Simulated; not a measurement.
**Molecular dynamics of K3Ce4Se16, charge -1**

Input:

```yaml
crystal:
  lattice:
    - [-6.404396, -6.404396, 0.0]
    - [6.404396, -6.404396, 0.0]
    - [0.0, 0.0, 8.378836]
  atoms:
    - { symbol: K, position: [0.0, 0.5, 0.5] }
    - { symbol: Ce, position: [0.0, 0.5, 0.0] }
    - { symbol: Ce, position: [0.5, 0.5, 0.0] }
    - { symbol: Se, position: [0.75, 0.3827061, 0.2140659] }
    - { symbol: Se, position: [0.1172939, 0.25, 0.2140659] }
    - { symbol: Se, position: [0.8827061, 0.75, 0.2140659] }
    - { symbol: Se, position: [0.1172939, 0.75, 0.7859341] }
    - { symbol: Se, position: [0.8827061, 0.25, 0.7859341] }
    - { symbol: Se, position: [0.25, 0.6172939, 0.2140659] }
    - { symbol: Se, position: [0.75, 0.6172939, 0.7859341] }
    - { symbol: Se, position: [0.25, 0.3827061, 0.7859341] }
    - { symbol: K, position: [0.5, 0.0, 0.5] }
    - { symbol: K, position: [0.0, 0.0, 0.5] }
    - { symbol: Ce, position: [0.5, 0.0, 0.0] }
    - { symbol: Ce, position: [0.0, 0.0, 0.0] }
    - { symbol: Se, position: [0.25, 0.8827061, 0.2140659] }
    - { symbol: Se, position: [0.6172939, 0.75, 0.2140659] }
    - { symbol: Se, position: [0.3827061, 0.25, 0.2140659] }
    - { symbol: Se, position: [0.6172939, 0.25, 0.7859341] }
    - { symbol: Se, position: [0.3827061, 0.75, 0.7859341] }
    - { symbol: Se, position: [0.75, 0.1172939, 0.2140659] }
    - { symbol: Se, position: [0.25, 0.1172939, 0.7859341] }
    - { symbol: Se, position: [0.75, 0.8827061, 0.7859341] }
total_charge: -1
basis:
  ecutwfc: 420.0
kpoints:
  mp_grid: { grid: [1, 1, 2] }
hamiltonian:
  xc: lda
scf:
  occupations: { method: fermi_dirac, width: 0.05 }
  lower_state_search: "off"
md:
  timestep: 2
  n_steps: 180
  ensemble: nvt_langevin
  temperature: 700.0
  initial_velocities: maxwell_boltzmann
  seed: 702220
  friction: 0.005
```

Launched with:

```bash
$ dft run input.yaml --threads 2 --pin off --max-ram 5120MiB --backend cpu --events-out ev --progress --plain --runs-dir out
```

It starts from an unrelaxed structure (largest force component 0.51 eV/Å).

Output, in part (step lines):

```
md step     0: t =     0.00 fs  T =   669.6 K  F+E_penalty+E_count = -116229.81230669 eV  E_kin = 1.990604 eV  (20 SCF iters)
md step     1: t =     2.00 fs  T =   662.9 K  F+E_penalty+E_count = -116229.82979223 eV  E_kin = 1.970907 eV  (15 SCF iters)
md step     2: t =     4.00 fs  T =   628.5 K  F+E_penalty+E_count = -116229.84475778 eV  E_kin = 1.868660 eV  (15 SCF iters)
md step     3: t =     6.00 fs  T =   653.9 K  F+E_penalty+E_count = -116229.85574428 eV  E_kin = 1.943899 eV  (15 SCF iters)
md step     4: t =     8.00 fs  T =   674.8 K  F+E_penalty+E_count = -116229.85878154 eV  E_kin = 2.006150 eV  (16 SCF iters)
md step     5: t =    10.00 fs  T =   653.6 K  F+E_penalty+E_count = -116229.85491923 eV  E_kin = 1.943078 eV  (9 SCF iters)
md step     6: t =    12.00 fs  T =   652.1 K  F+E_penalty+E_count = -116229.84613351 eV  E_kin = 1.938545 eV  (10 SCF iters)
md step     7: t =    14.00 fs  T =   621.0 K  F+E_penalty+E_count = -116229.83424505 eV  E_kin = 1.846088 eV  (10 SCF iters)
[... lines left out ...]
md step   180: t =   360.00 fs  T =   526.2 K  F+E_penalty+E_count = -116227.98833476 eV  E_kin = 1.564350 eV  (16 SCF iters)
```

The steps, from the saved trajectory:

```
time (fs)  T (K)  potential energy less start (eV)
        0    670                             0.000
       12    652                            -0.034
       24    507                             0.109
       36    428                             0.407
       48    314                             0.763
       60    252                             1.062
       72    229                             1.171
       84    349                             1.072
       96    506                             0.858
      108    654                             0.717
      120    615                             0.728
      132    586                             0.851
      144    560                             1.075
      156    577                             1.237
      168    567                             1.351
      180    551                             1.429
      192    541                             1.432
      204    539                             1.427
      216    590                             1.345
      228    633                             1.202
      240    677                             1.056
      252    708                             1.000
      264    692                             0.984
      276    663                             0.999
      288    656                             1.105
      300    584                             1.311
      312    610                             1.511
      324    575                             1.589
      336    632                             1.607
      348    589                             1.722
      360    526                             1.824
```

The run went to its last step. The mean temperature of the second half is 12 % below the set value. A run of 0.36 ps of so small a system gives no equilibrium averages. Limits of this set-up: coarse k mesh, magnetic elements without spin, no spin, though dangling bonds at a vacancy may carry it, a small cell, in which the defect meets its images, a typed lattice constant that wasn't relaxed here, charged cell in a uniform background, uncorrected.

Mean squared displacements from the first frame to the last, about the centre of mass: K 0.26 Å², Ce 0.11 Å², Se 0.16 Å².

Last frame:

```xyz
23
Lattice="-6.4044 -6.4044 0.0000 6.4044 -6.4044 0.0000 0.0000 0.0000 8.3788" Properties=species:S:1:pos:R:3
K 2.877 -2.585 4.098
Ce 3.198 -2.953 0.035
Ce -0.005 -6.317 -0.232
Se -1.647 -7.338 1.810
Se 0.883 -1.818 1.782
Se -1.172 -10.653 1.851
Se 3.845 -5.435 6.518
Se -3.891 -6.758 6.331
Se 2.198 -5.660 1.606
Se -1.003 -8.675 6.341
Se 1.214 -4.005 6.550
K -3.054 -2.858 4.278
K -0.021 0.628 3.934
Ce -3.014 -3.375 -0.629
Ce 0.054 0.283 -0.288
Se 4.053 -7.257 1.756
Se 0.763 -8.942 1.639
Se -0.813 -3.793 1.562
Se -1.716 -5.385 6.108
Se 2.233 -7.478 6.656
Se -4.111 -5.429 1.598
Se -0.491 -1.979 6.408
Se 0.784 -10.346 6.465
```

Run time: 20 min on 2 threads of Intel(R) Xeon(R) Platinum 8488C (Sapphire Rapids), on a shared host, peak memory 1.7 GiB.
